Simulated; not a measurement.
Run this with the program's Python interface and show what comes out.

`plan_ndb2ru3.py`
```python
# -*- coding: utf-8 -*-
"""What the engine would do for NdB2Ru3, without solving."""

import dft as az
from ase import Atoms


def main():
    atoms = Atoms(
        ["Nd", "B", "B", "Ru", "Ru", "Ru"],
        scaled_positions=[
            [0.0, 0.0, 0.0],
            [1 / 3, 2 / 3, 0.0],
            [2 / 3, 1 / 3, 0.0],
            [0.5, 0.0, 0.5],
            [0.5, 0.5, 0.5],
            [0.0, 0.5, 0.5],
        ],
        cell=[
            [5.538, 0.0, 0.0],
            [-2.769, 4.796049, 0.0],
            [0.0, 0.0, 3.01],
        ],
        pbc=True,
    )
    atoms.set_initial_magnetic_moments([3, 0.0, 0.0, 0.0, 0.0, 0.0])
    structure = az.Crystal.from_ase(atoms)

    job = (
        structure.calculation()
        .functional("pbe")
        .occupations("Fermi-Dirac", width=0.1)
        .spin("collinear")
        .kpoints(5, 5, 8)
    )
    session = job.session()
    print("features:", ", ".join(session.active_features))
    print("SCF threshold (eV):", session.dr2_threshold)
    planned = session.plan(dry_run=True)
    told = planned.describe()
    for name in ("ecut_ev", "ecutrho_ev", "n_bands", "nominal_top_band", "n_pw_range", "fft_dense", "fft_smooth", "n_sym_ops", "cell_volume_ang3"):
        print(f"{name:18s} {told[name]}")
    for notice in planned.prep()["deck_notices"]:
        print("resolved:", notice["kind"])


if __name__ == "__main__":
    main()
```

```console
$ python plan_ndb2ru3.py
DeckWarning: basis.ecutwfc = 420 eV, auto-derived from the records' recommended cutoffs: set by Nd (normal level)
DeckWarning: where an SCF of this run starts from atoms to list the orders of its open shells, Nd (site 0, from 0) starts with 3.13 μB on its 4f shell, in the place of the 3.00 μB that the deck gives [...]
features: AnyPaw, Paw, PbeFamilyXc, FractionalOccupations, CollinearSpin
SCF threshold (eV): 1e-07
ecut_ev            420.0
ecutrho_ev         1680.0
n_bands            43
nominal_top_band   34
n_pw_range         [1534, 1588]
fft_dense          [40, 40, 24]
fft_smooth         [40, 40, 24]
n_sym_ops          24
cell_volume_ang3   79.94716327962017
resolved: structure_snapped_to_symmetry_deviation_below_warning_threshold
resolved: cutoff_auto_derived
resolved: cutoff_auto_derived
resolved: n_bands_auto_derived
resolved: mixing_algorithm_auto_resolved
resolved: given_moment_on_shells
resolved: check_enabled
```
(Warnings from the package without file and line, shortened.)

(A comment or docstring line of the script was reworded after the run, the code is as it ran.)

Time and hardware: the run behind this (6 atoms in its input) took 1.2 s of wall time on one thread of AMD EPYC 7R43 (Zen 3). The host was shared, so the time is rough. The program was a development build.
